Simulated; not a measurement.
# ScCu2Si2: a trial structure relaxed, part 2 of 2

Where does ScCu2Si2 go from the start given, structure listed in a database for this formula (I4/mmm, No. 139)?

DFT PBE, scalar-relativistic, plane waves, PAW. Earlier steps stand in the parts before.

### 3 Relaxing cell and atoms

File input.yaml:

```yaml
crystal:
  lattice:
    - [-1.9015105017, 1.9015105017, 5.0102936777]
    - [1.9015105017, -1.9015105017, 5.0102936777]
    - [1.9015105017, 1.9015105017, -5.0102936777]
  atoms:
    - { symbol: Sc, position: [0.0, 0.0, 0.0] }
    - { symbol: Si, position: [0.61353431, 0.61353431, 0.0] }
    - { symbol: Si, position: [0.38646569, 0.38646569, 0.0] }
    - { symbol: Cu, position: [0.25, 0.75, 0.5] }
    - { symbol: Cu, position: [0.75, 0.25, 0.5] }
basis:
  ecutwfc: 420
kpoints:
  mp_grid: { grid: [14, 14, 14] }
hamiltonian:
  xc: pbe
scf:
  occupations: { method: gaussian, width: 0.1 }
output:
  forces: true
  stress: true
  eigenvalues: true
relax:
  adjacent_minimum: "off"
  f_tol: 0.01
  max_steps: 80
  cell: { stress_tol: 0.05 }
```

Command:

```sh
> dft run input.yaml --threads 1 --pin off --max-ram 2560MiB --backend cpu --events-out ev --progress --plain --runs-dir out
```

Log:

```text
Warning: RAYON_NUM_THREADS=1 ignored (pool sized by the plan → 1); use --threads N
basis.fft_grid_basis auto: the FFT boxes are laid along the combinations [[1, 0, 1], [0, 1, 1], [0, 0, 1]] of the cell's own vectors, 3.803, 3.803 and 5.686 Å long. The dense box has 27×27×40 points. Along the cell's own vectors, as sized, it would have 40×40×40, 2.19 times as many. Of the 16 symmetry operations that the crystal satisfies within crystal.symmetry.tolerance (time reversal apart; of a slab, those that keep its plane) the dense box along the cell's own vectors carries 16, and the one as laid loses 12 of those. basis.fft_grid_basis: typed keeps the cell's own vectors: state it where this run's energies or levels are differenced outside the engine with another run's, or held beside a run that keeps those vectors.
Engine: dft, aarch64-unknown-linux-gnu
Pseudopotentials: kind: paw
Pseudopotential: Sc, paw, valence charge 11, recommended cutoff 420 eV (normal), Sc.paw
Pseudopotential: Si, paw, valence charge 4, recommended cutoff 420 eV (normal), Si.paw
Pseudopotential: Cu, paw, valence charge 19, recommended cutoff 420 eV (normal), Cu.paw
Functional definition: PBE
  parameter kappa = 0.804
  parameter beta = 0.06672455060314922
  exchange = pbe_x(kappa = kappa, mu = beta*pi^2/3)
  correlation = pbe_c(beta = beta)
Crystal: 5 atoms, lattice volume = 72.464 Å³
Basis set: ecut = 420 eV, 1373 PW (Γ), FFT grids on a1+a3, a2+a3, a3, exchange–correlation on 54×54×80 points (8 copies of the dense FFT grid, shifted against one another)
Bands: 35, of which v1, the nominal top of the filled ones, is band 29 counted from 1 (28 counted from 0)
Symmetry: 16 space group operations
Space group: I4/mmm (ITA 139), of the structure as read, at distance tolerance 4.2e-5 Å
k-points: 244 of 2744
Non-local potential: Sc, projectors of the file, l = 0: 3, l = 1: 2, l = 2: 3, l = 3: 1
Non-local potential: Si, projectors of the file, l = 0: 2, l = 1: 2, l = 2: 2
Non-local potential: Cu, projectors of the file, l = 0: 3, l = 1: 2, l = 2: 3, l = 3: 1
PAW form: soft (Blöchl's): semilocal exchange-correlation on the pseudo side does not see the compensation charge
PAW one-centre angular grid: Sc, 590 points (default); XC on 64 Gauss nodes
PAW one-centre angular grid: Si, 110 points (default); XC on 64 Gauss nodes
PAW one-centre angular grid: Cu, 590 points (default); XC on 64 Gauss nodes
Initial density: superposition of atomic densities (neutral atoms: chi_scale 0, normalization atom), corrected by the library's trained network
Initial wavefunctions: pseudopotential atomic-orbital guess
Functional: x = pbe(κ = 0.804, μ = 0.2195149727645171), c = pbe(β = 0.06672455060314922)
SCF iter   1: F=—  HF=-16660.276627 eV  |F-HF|=—  |Δ(HF+E_count)|=         —  Δρ=2.53e-3  dr2=5.04e-3  ethr=1.77e-3  ⟨swp⟩=5.5  Hψ=32421  notcnv=0
preconditioner: auto → Kerker (q_TF=auto, 2.621 Å⁻¹)  [metal: Δε(μ)=0.011 eV  Ē_g=6.807 eV  σ=0.100 eV  W_gap=0.06  n_scr=24 (ndim 8)  ℏωp=25.1 eV  f_vac=0.000  D(μ)=1.11/eV (n_scr^D=2)]
SCF iter   2: F=—  HF=-16660.277080 eV  |F-HF|=—  |Δ(HF+E_count)|=   4.52e-4  Δρ=1.40e-3  dr2=1.53e-3  ethr=8.84e-6  ⟨swp⟩=2.0  Hψ=13156  notcnv=0
SCF iter   3: F=—  HF=-16660.277057 eV  |F-HF|=—  |Δ(HF+E_count)|=   2.28e-5  Δρ=1.35e-3  dr2=1.01e-3  ethr=2.69e-6  ⟨swp⟩=2.0  Hψ=11810  notcnv=0
SCF iter   4: F=—  HF=-16660.276841 eV  |F-HF|=—  |Δ(HF+E_count)|=   2.15e-4  Δρ=1.86e-4  dr2=2.50e-5  ethr=1.78e-6  ⟨swp⟩=2.0  Hψ=11270  notcnv=0
SCF iter   5: F=—  HF=-16660.276831 eV  |F-HF|=—  |Δ(HF+E_count)|=   1.06e-5  Δρ=7.42e-5  dr2=3.42e-6  ethr=4.38e-8  ⟨swp⟩=2.0  Hψ=12179  notcnv=0
SCF iter   6: F=—  HF=-16660.276831 eV  |F-HF|=—  |Δ(HF+E_count)|=   5.00e-8  Δρ=1.58e-5  dr2=2.27e-7  ethr=5.99e-9  ⟨swp⟩=2.3  Hψ=10847  notcnv=0
SCF iter   7: F=-16660.276831 eV  HF=-16660.276831 eV  |F-HF|=1.57e-9  |Δ(HF+E_count)|=   9.03e-9  Δρ=2.09e-6  dr2=3.46e-9  ethr=1.75e-10  ⟨swp⟩=7.2  Hψ=32549  notcnv=0
SCF 1 converged in 7 iterations: F = -16660.276831 eV  dr2 = 3.46e-9
relax step   1: F+E_penalty+E_count = -16660.27683091 eV  Δ(F+E_penalty+E_count) = +0.000e0 eV  max|allowed force component| = 9.569e-2 eV/Å  Δτ_max = 0.0000 Å  P = +2.542 GPa  Ω = 72.464 Å³  (7 SCF iters, dr2 threshold 1.00e-7 eV, accepted)
Crystal: 5 atoms, lattice volume = 73.482 Å³
Basis set: ecut = 420 eV, 1453 PW (Γ), FFT grids on a1+a3, a2+a3, a3, exchange–correlation on 54×54×80 points (8 copies of the dense FFT grid, shifted against one another)
Initial density: handed on by an earlier stage of this run
Initial wavefunctions: those handed on with the density
iter 1 solved again at ethr=6.11e-5 eV; its pass at ethr=3.10e-3 eV (dr2=3.49e-2 eV) is discarded
SCF iter   1: F=—  HF=-16660.291528 eV  |F-HF|=—  |Δ(HF+E_count)|=         —  Δρ=6.55e-3  dr2=3.34e-2  ethr=6.11e-5  ⟨swp⟩=1.0  Hψ=33135  notcnv=0
preconditioner: auto → Kerker (q_TF=auto, 2.615 Å⁻¹)  [metal: Δε(μ)=0.007 eV  Ē_g=6.770 eV  σ=0.100 eV  W_gap=0.04  n_scr=24 (ndim 8)  ℏωp=24.9 eV  f_vac=0.000  D(μ)=1.11/eV (n_scr^D=2)]
SCF iter   2: F=—  HF=-16660.287663 eV  |F-HF|=—  |Δ(HF+E_count)|=   3.86e-3  Δρ=1.13e-3  dr2=3.02e-3  ethr=5.86e-5  ⟨swp⟩=2.0  Hψ=10413  notcnv=0
SCF iter   3: F=—  HF=-16660.286864 eV  |F-HF|=—  |Δ(HF+E_count)|=   7.99e-4  Δρ=1.13e-3  dr2=2.20e-3  ethr=5.30e-6  ⟨swp⟩=2.0  Hψ=11492  notcnv=0
SCF iter   4: F=—  HF=-16660.286555 eV  |F-HF|=—  |Δ(HF+E_count)|=   3.09e-4  Δρ=3.24e-4  dr2=9.44e-5  ethr=3.86e-6  ⟨swp⟩=2.2  Hψ=11115  notcnv=0
SCF iter   5: F=—  HF=-16660.286556 eV  |F-HF|=—  |Δ(HF+E_count)|=   7.05e-7  Δρ=8.80e-5  dr2=9.63e-6  ethr=1.66e-7  ⟨swp⟩=2.0  Hψ=12164  notcnv=0
SCF iter   6: F=-16660.286556 eV  HF=-16660.286556 eV  |F-HF|=2.92e-7  |Δ(HF+E_count)|=   5.04e-7  Δρ=1.58e-5  dr2=3.60e-7  ethr=8.77e-10  ⟨swp⟩=4.1  Hψ=38823  notcnv=0
SCF 2 converged in 6 iterations: F = -16660.286556 eV  dr2 = 3.60e-7
relax step   2: F+E_penalty+E_count = -16660.28655593 eV  Δ(F+E_penalty+E_count) = -9.725e-3 eV  max|allowed force component| = 9.328e-2 eV/Å  Δτ_max = 0.0010 Å  P = +0.745 GPa  Ω = 73.482 Å³  energy of the carried Pulay correction = -3.747e-4 eV  (6 SCF iters, dr2 threshold 5.00e-7 eV, accepted)
Crystal: 5 atoms, lattice volume = 73.885 Å³
Basis set: ecut = 420 eV, 1461 PW (Γ), FFT grids on a1+a3, a2+a3, a3, exchange–correlation on 54×54×80 points (8 copies of the dense FFT grid, shifted against one another)
iter 1 solved again at ethr=8.87e-6 eV; its pass at ethr=3.10e-3 eV (dr2=5.06e-3 eV) is discarded
SCF iter   1: F=—  HF=-16660.288554 eV  |F-HF|=—  |Δ(HF+E_count)|=         —  Δρ=2.72e-3  dr2=4.92e-3  ethr=8.87e-6  ⟨swp⟩=1.0  Hψ=30227  notcnv=0
preconditioner: auto → Kerker (q_TF=auto, 2.613 Å⁻¹)  [metal: Δε(μ)=0.003 eV  Ē_g=6.688 eV  σ=0.100 eV  W_gap=0.02  n_scr=24 (ndim 8)  ℏωp=24.8 eV  f_vac=0.000  D(μ)=1.13/eV (n_scr^D=2)]
SCF iter   2: F=—  HF=-16660.287964 eV  |F-HF|=—  |Δ(HF+E_count)|=   5.90e-4  Δρ=3.94e-4  dr2=2.70e-4  ethr=8.62e-6  ⟨swp⟩=2.0  Hψ=10656  notcnv=0
SCF iter   3: F=—  HF=-16660.287843 eV  |F-HF|=—  |Δ(HF+E_count)|=   1.22e-4  Δρ=4.32e-4  dr2=2.45e-4  ethr=4.73e-7  ⟨swp⟩=2.0  Hψ=11879  notcnv=0
SCF iter   4: F=—  HF=-16660.287808 eV  |F-HF|=—  |Δ(HF+E_count)|=   3.42e-5  Δρ=1.03e-4  dr2=9.31e-6  ethr=4.29e-7  ⟨swp⟩=2.2  Hψ=10801  notcnv=0
SCF iter   5: F=—  HF=-16660.287812 eV  |F-HF|=—  |Δ(HF+E_count)|=   3.59e-6  Δρ=2.32e-5  dr2=8.21e-7  ethr=1.63e-8  ⟨swp⟩=2.0  Hψ=12127  notcnv=0
SCF iter   6: F=-16660.287812 eV  HF=-16660.287812 eV  |F-HF|=2.77e-8  |Δ(HF+E_count)|=   2.86e-8  Δρ=4.97e-6  dr2=4.25e-8  ethr=8.77e-10  ⟨swp⟩=5.1  Hψ=32731  notcnv=0
SCF 3 converged in 6 iterations: F = -16660.287812 eV  dr2 = 4.25e-8
relax step   3: F+E_penalty+E_count = -16660.28781202 eV  Δ(F+E_penalty+E_count) = -1.256e-3 eV  max|allowed force component| = 3.491e-2 eV/Å  Δτ_max = 0.0029 Å  P = +0.039 GPa  Ω = 73.885 Å³  energy of the carried Pulay correction = -5.213e-4 eV  (6 SCF iters, dr2 threshold 5.00e-7 eV, accepted)
Crystal: 5 atoms, lattice volume = 73.897 Å³
iter 1 solved again at ethr=6.40e-8 eV; its pass at ethr=3.10e-3 eV (dr2=3.65e-5 eV) is discarded
SCF iter   1: F=—  HF=-16660.287906 eV  |F-HF|=—  |Δ(HF+E_count)|=         —  Δρ=2.27e-4  dr2=3.52e-5  ethr=6.40e-8  ⟨swp⟩=2.1  Hψ=37483  notcnv=0
preconditioner: auto → Kerker (q_TF=auto, 2.613 Å⁻¹)  [metal: Δε(μ)=0.003 eV  Ē_g=6.660 eV  σ=0.100 eV  W_gap=0.02  n_scr=24 (ndim 8)  ℏωp=24.8 eV  f_vac=0.000  D(μ)=1.15/eV (n_scr^D=2)]
SCF iter   2: F=—  HF=-16660.287892 eV  |F-HF|=—  |Δ(HF+E_count)|=   1.40e-5  Δρ=7.64e-5  dr2=1.19e-5  ethr=6.18e-8  ⟨swp⟩=2.0  Hψ=10821  notcnv=0
SCF iter   3: F=—  HF=-16660.287890 eV  |F-HF|=—  |Δ(HF+E_count)|=   2.04e-6  Δρ=5.92e-5  dr2=4.46e-6  ethr=2.09e-8  ⟨swp⟩=2.4  Hψ=10944  notcnv=0
SCF iter   4: F=—  HF=-16660.287889 eV  |F-HF|=—  |Δ(HF+E_count)|=   1.06e-6  Δρ=2.61e-5  dr2=6.27e-7  ethr=7.82e-9  ⟨swp⟩=2.0  Hψ=12273  notcnv=0
iter 5 did not close the SCF: its close was put off for the readings that it lacked (scf_convergence_deferred on its scf_iter line)
SCF iter   5: F=-16660.287889 eV  HF=-16660.287889 eV  |F-HF|=1.20e-9  |Δ(HF+E_count)|=   1.03e-7  Δρ=2.46e-6  dr2=4.88e-9  ethr=1.10e-9  ⟨swp⟩=2.0  Hψ=10578  notcnv=0
SCF iter   6: F=-16660.287889 eV  HF=-16660.287889 eV  |F-HF|=6.62e-10  |Δ(HF+E_count)|=   4.64e-9  Δρ=1.07e-6  dr2=1.28e-9  ethr=8.56e-12  ⟨swp⟩=2.0  Hψ=26800  notcnv=0
SCF 4 converged in 6 iterations: F = -16660.287889 eV  dr2 = 1.28e-9
relax step   4: F+E_penalty+E_count = -16660.28788866 eV  Δ(F+E_penalty+E_count) = -7.664e-5 eV  max|allowed force component| = 8.729e-5 eV/Å  Δτ_max = 0.0020 Å  P = -0.002 GPa  Ω = 73.897 Å³  energy of the carried Pulay correction = -5.259e-4 eV  (6 SCF iters, dr2 threshold 7.62e-8 eV, accepted)
Initial wavefunctions: pseudopotential atomic-orbital guess (no wavefunctions were taken with the density)
iter 1 solved again at ethr=3.88e-7 eV; its pass at ethr=3.10e-3 eV (dr2=2.21e-4 eV) is discarded
SCF iter   1: F=—  HF=-16660.287948 eV  |F-HF|=—  |Δ(HF+E_count)|=         —  Δρ=4.19e-4  dr2=2.78e-6  ethr=3.88e-7  ⟨swp⟩=3.0  Hψ=52361  notcnv=0
preconditioner: auto → Kerker (q_TF=auto, 2.613 Å⁻¹)  [metal: Δε(μ)=0.004 eV  Ē_g=6.661 eV  σ=0.100 eV  W_gap=0.02  n_scr=24 (ndim 8)  ℏωp=24.8 eV  f_vac=0.000  D(μ)=1.15/eV (n_scr^D=2)]
SCF iter   2: F=—  HF=-16660.288292 eV  |F-HF|=—  |Δ(HF+E_count)|=   3.44e-4  Δρ=2.13e-4  dr2=8.07e-7  ethr=4.88e-9  ⟨swp⟩=1.0  Hψ=8611  notcnv=0
SCF iter   3: F=—  HF=-16660.288415 eV  |F-HF|=—  |Δ(HF+E_count)|=   1.24e-4  Δρ=1.88e-5  dr2=1.12e-7  ethr=1.42e-9  ⟨swp⟩=2.6  Hψ=11800  notcnv=0
SCF iter   4: F=—  HF=-16660.288416 eV  |F-HF|=—  |Δ(HF+E_count)|=   1.48e-7  Δρ=1.63e-6  dr2=1.53e-9  ethr=1.96e-10  ⟨swp⟩=2.0  Hψ=12023  notcnv=0
SCF iter   5: F=—  HF=-16660.288416 eV  |F-HF|=—  |Δ(HF+E_count)|=  8.15e-10  Δρ=9.29e-7  dr2=3.80e-10  ethr=2.68e-12  ⟨swp⟩=2.0  Hψ=13411  notcnv=0
SCF iter   6: F=—  HF=-16660.288416 eV  |F-HF|=—  |Δ(HF+E_count)|=  2.44e-10  Δρ=3.52e-7  dr2=8.03e-11  ethr=1.00e-12  ⟨swp⟩=1.0  Hψ=8540  notcnv=0
SCF iter   7: F=-16660.288416 eV  HF=-16660.288416 eV  |F-HF|=1.46e-11  |Δ(HF+E_count)|=  7.28e-12  Δρ=6.45e-8  dr2=5.44e-12  ethr=1.00e-12  ⟨swp⟩=4.0  Hψ=25303  notcnv=0
SCF 5 converged in 7 iterations: F = -16660.288416 eV  dr2 = 5.44e-12
relax step   5: F+E_penalty+E_count = -16660.28841559 eV  Δ(F+E_penalty+E_count) = -5.269e-4 eV  max|allowed force component| = 1.572e-4 eV/Å  Δτ_max = 0.0000 Å  P = -0.002 GPa  Ω = 73.897 Å³  stress off target by 2.28e-3 GPa  SCF on the basis re-selected at this cell (its energy is not comparable with the rows above)  (7 SCF iters)
basis re-selected at this cell: Δ(F+E_penalty+E_count) = -5.269e-4 eV, ΔP = +0.000 GPa vs the last step (what re-selecting the basis moved, of the pressure what is left beyond the Pulay correction that the steps carried, after the strain that the cell walked since its last selection, with what the two solves' SCF thresholds leave and, on support functions, any second-order correction that the steps lacked; it is no measure of the basis error at this ecutwfc). This SCF's stress stands 2.28e-3 GPa from its target on what of the cell is left free (relax.cell.stress_tol is 5.00e-2 GPa) and its largest allowed force component is 1.57e-4 eV/Å (relax.f_tol is 1.00e-2 eV/Å): within both
SCF converged after 7 iterations
Free energy (F): -16660.288416 eV
Harris-Foulkes:  -16660.288416 eV  (|F-HF|=1.46e-11)
Internal energy: -16660.282673 eV  (E = F + TS)
E sigma→0 (E₀):  -16660.285544 eV
Entropy (-TS):   -0.005743 eV (-1.149 meV/atom)
Fermi energy:    12.815947 eV
--- Per-component energies (eV) ---
  E_band       = -985.280759
  E_kinetic    = 945.431517
  E_local      = -11900.562432  (includes V_loc(G=0)·N_el)
  E_nonlocal   = 905.363086
  E_hartree    = 5268.408900
  E_xc         = -398.187642
  E_vxc        = -459.746368  (∫ρ·V_xc dr)
  E_paw        = -5300.107054  (= ΣΔE_a)
  E_vpaw       = -1012.585206  (= ΣTr[D̂ρ^β])
  E_aug_tail   = 0.000615  (compensation charges beyond the density's cutoff)
  E_ewald      = -6180.629663
  E_smearing   = -0.005743  (= −TS)
  E_closure    = -0.000000  (closes the sum)
  Σ components = -16660.288416   (vs F -16660.288416, Δ=0.00e0)
--- Forces (eV/Å), atoms counted from 1 ---
  atom   1  Sc     0.00000000     0.00000000    -0.00000000
  atom   2  Si    -0.00000000     0.00000000    -0.00015717
  atom   3  Si     0.00000000     0.00000000     0.00015717
  atom   4  Cu    -0.00000000    -0.00000000     0.00000000
  atom   5  Cu    -0.00000000    -0.00000000     0.00000000
  max |Σ_I F_I| component: 1.04e-17 eV/Å
--- Stress (GPa, compression-positive) ---
       -0.002278       0.000000       0.000000
        0.000000      -0.002278       0.000000
       -0.000000       0.000000      -0.000102
  P = ⅓ Tr σ = -0.0016 GPa (-0.016 kbar)
--- Band table (eV; the first three rows and the last of 244) ---
  k-point 0: bands = ["-100.7571", "-100.7531", "-58.1329", "-58.1280", "-58.1216", "-58.1216", "-58.0954", "-58.0954", "-36.9690", "-15.6306", "-15.5682", "-15.5682", "1.1937", "5.5108", "6.2270", "8.1234", "8.1234", "8.2450", "8.5215", "9.2191", "9.2191", "9.2966", "9.4026", "9.6881", "10.1403", "11.3418", "11.3418", "12.0658", "13.4216", "13.4216", "14.4064", "15.4033", "16.0260", "16.0885", "16.0885"]
  k-point 1: bands = ["-100.7570", "-100.7532", "-58.1328", "-58.1282", "-58.1217", "-58.1202", "-58.0968", "-58.0952", "-36.9687", "-15.6300", "-15.5708", "-15.5704", "1.2857", "5.5109", "6.3062", "8.0415", "8.1462", "8.2887", "8.5185", "9.1773", "9.2811", "9.2873", "9.4003", "9.6580", "9.9716", "11.2343", "11.2725", "11.7701", "12.8176", "13.7859", "14.7489", "15.3906", "15.5363", "15.8761", "16.7098"]
  k-point 2: bands = ["-100.7567", "-100.7535", "-58.1325", "-58.1285", "-58.1221", "-58.1162", "-58.1008", "-58.0949", "-36.9679", "-15.6285", "-15.5777", "-15.5763", "1.5525", "5.5160", "6.5198", "7.8585", "8.2126", "8.3739", "8.5231", "8.9675", "9.2705", "9.3741", "9.4395", "9.5761", "9.5995", "11.0602", "11.0758", "11.2712", "12.0273", "14.4388", "15.0511", "15.0622", "15.3387", "15.8323", "17.9472"]
  k-point 243: bands = ["-100.7570", "-100.7531", "-58.1329", "-58.1280", "-58.1216", "-58.1216", "-58.0953", "-58.0953", "-36.9689", "-15.6325", "-15.5682", "-15.5682", "2.4444", "2.6363", "7.3060", "8.1710", "8.1710", "8.2564", "8.4752", "9.0461", "9.1394", "9.1394", "9.6904", "10.1403", "11.1017", "11.1017", "11.5000", "12.3825", "14.1034", "14.1034", "14.3655", "15.1746", "15.6634", "16.1009", "17.2491"]
--- Relaxed structure (4 steps of the walk, 4 accepted, 1 SCFs on fresh bases) ---
  F+E_penalty+E_count = -16660.28841559 eV   max|allowed force component| = 1.572e-4 eV/Å   (the final SCF, on the basis selected at the relaxed cell)
  cell:  # Å, volume = 73.8972 Å³
    - [-1.9129337313710346, 1.9129337313710346, 5.048565023186454]
    - [1.9129337313710346, -1.9129337313710346, 5.048565023186454]
    - [1.9129337313710346, 1.9129337313710346, -5.048565023186454]
  atoms:
    - { symbol: Sc, position: [2.1639493455465706e-20, 2.1639493455465586e-20, -1.5192631931288867e-34] }
    - { symbol: Si, position: [0.6131487169283432, 0.6131487169283432, -6.183106067889969e-35] }
    - { symbol: Si, position: [0.3868512830716569, 0.3868512830716569, -9.519366549581322e-35] }
    - { symbol: Cu, position: [0.24999999999999994, 0.7500000000000001, 0.5000000000000001] }
    - { symbol: Cu, position: [0.7500000000000001, 0.24999999999999994, 0.5000000000000001] }
```

It took 3 min on 1 thread of Arm Neoverse V1, shared host; peak memory 0.72 GiB.

Relaxation path:

```
step  energy from step 1 (eV/cell)  largest force component (eV/Å)  pressure (GPa)  volume (Å³)
   1                        0.0000                          0.0957            2.54        72.46
   2                       -0.0097                          0.0933            0.75        73.48
   3                       -0.0110                          0.0349            0.04        73.88
   4                       -0.0111                          0.0001            0.00        73.90
   5                       -0.0116                          0.0002            0.00        73.90
```

Step 1 is the start. Step 5 repeats the geometry before it on a plane-wave basis chosen anew for that cell, so its energy need not be comparable with the rows above.

Lengths and angles in the start's conventional setting:

|  | before | after | change |
| --- | --- | --- | --- |
| a (Å) | 3.803 | 3.826 | +0.6 % |
| b (Å) | 3.803 | 3.826 | +0.6 % |
| c (Å) | 10.021 | 10.097 | +0.8 % |
| volume (Å³/atom) | 14.49 | 14.78 | +2.0 % |
| shortest distance (Å) | 2.275 | 2.285 | +0.4 % |
| space group (0.01 Å) | I4/mmm | I4/mmm | same |

The run keeps the 16 symmetry operations of the start, so it could not have lowered the symmetry.

### 4 Results

What follows sums up all 2 parts. Changes of volume or cell count from the first structure of part 1.

Formation energies count from the elements, computed with the same settings in runs not shown here.

| quantity | value |
| --- | --- |
| cell (conventional) | a = 3.826 Å, b = 3.826 Å, c = 10.097 Å, α = 90.00°, β = 90.00°, γ = 90.00° |
| space group | I4/mmm (No. 139) |
| volume | 14.78 Å³/atom |
| gap on the mesh | none (metal) |
| formation energy from the elements | -0.501 eV/atom |

What this shows: The space group stayed I4/mmm, and from the first guess the volume went from 14.49 to 14.78 Å³/atom. With -0.50 eV/atom it lies under the elements, which doesn't yet make it stable against other compounds of them.
